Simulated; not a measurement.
A first try at a run that restarts from a saved state of TaCo, space group Pm-3m, using the program, Python API.

Script `taco_restart.py`:
```python
'''Start a denser mesh for TaCo from a saved density.'''

import dft as az

OCCUPATIONS = 'fermi_dirac'
WIDTH_EV = 0.05
TOLERANCE = 1.0


def main() -> None:
    lattice = az.Lattice.of(
        (3.068399, 0.0, 0.0),
        (0.0, 3.068399, 0.0),
        (0.0, 0.0, 3.068399),
    )
    sites = [
        ('Ta', (0.0, 0.0, 0.0)),
        ('Co', (0.5, 0.5, 0.5)),
    ]
    cell = az.Crystal(lattice=lattice)
    for symbol, position in sites:
        cell = cell.atom(symbol, position)
    cell = cell.moments(Co=2.5)

    setup = (
        cell.calculation()
        .kpoints(8)
        .spin('collinear')
        .basis(38 * az.Ry)
        .functional(az.Functional.PBESOL)
        .occupations(OCCUPATIONS, width=WIDTH_EV)
        .scf(tolerance=TOLERANCE)
    )
    coarse = setup.kpoints(*(3, 3, 3)).checkpoint(write='taco.run').run(threads=1).report
    warm = setup.kpoints(*(7, 7, 7)).checkpoint(read='taco.run').run(threads=1).report
    cold = setup.kpoints(*(7, 7, 7)).run(threads=1).report
    for label, summary in (('coarse', coarse), ('fine, from the saved density', warm), ('fine, fresh start', cold)):
        print(f'{label:30s} F = {summary["free_energy_ev"]:.5f} eV  iterations {summary["n_iterations"]}')


if __name__ == '__main__':
    main()
```

```console
$ python taco_restart.py
RunWarning: F and its Harris–Foulkes estimate disagree by 2.32e-2 eV at the final density (on a DFT+U run the figure also counts the on-site term, by absolute value) — the energy may not be reliable. Consider tightening scf.convergence.
coarse                         F = -14899.70860 eV  iterations 9
fine, from the saved density   F = -14899.64807 eV  iterations 3
fine, fresh start              F = -14899.68251 eV  iterations 8
```
(Warnings from the package without file and line.)

No error stopped it. What is wrong with the input all the same?

The fault: the SCF tolerance is far too loose. The change:

```diff
--- before
+++ after
@@ -6,3 +6,2 @@
 WIDTH_EV = 0.05
-TOLERANCE = 1.0
 
@@ -26,3 +25,2 @@
         cell.calculation()
-        .kpoints(8)
         .spin('collinear')
@@ -31,3 +29,2 @@
         .occupations(OCCUPATIONS, width=WIDTH_EV)
-        .scf(tolerance=TOLERANCE)
     )
```

The mended script runs so:

`python taco_restart.py` gives:
```text
coarse                         F = -14899.70875 eV  iterations 12
fine, from the saved density   F = -14899.68251 eV  iterations 13
fine, fresh start              F = -14899.68251 eV  iterations 11
```

Total energies depend on the potentials; only differences at equal settings carry meaning. A total without «per atom» is that of the cell as typed. The magnetic order follows from the starting moments and needn't be the lowest. The mesh is modest for a metal, so energies can be off by several to tens of meV an atom and pressures by half a GPa or more; differences at equal mesh fare better. Spin-orbit coupling, which matters for elements this heavy, is left out. This cell is a computed structure, which may not be the phase found in nature. Finished in 7.3 s on 1 thread of Arm Neoverse V1, on a shared host, peak memory 0.39 GiB.

(Lines on the test bed's own set-up are left out of the output.)
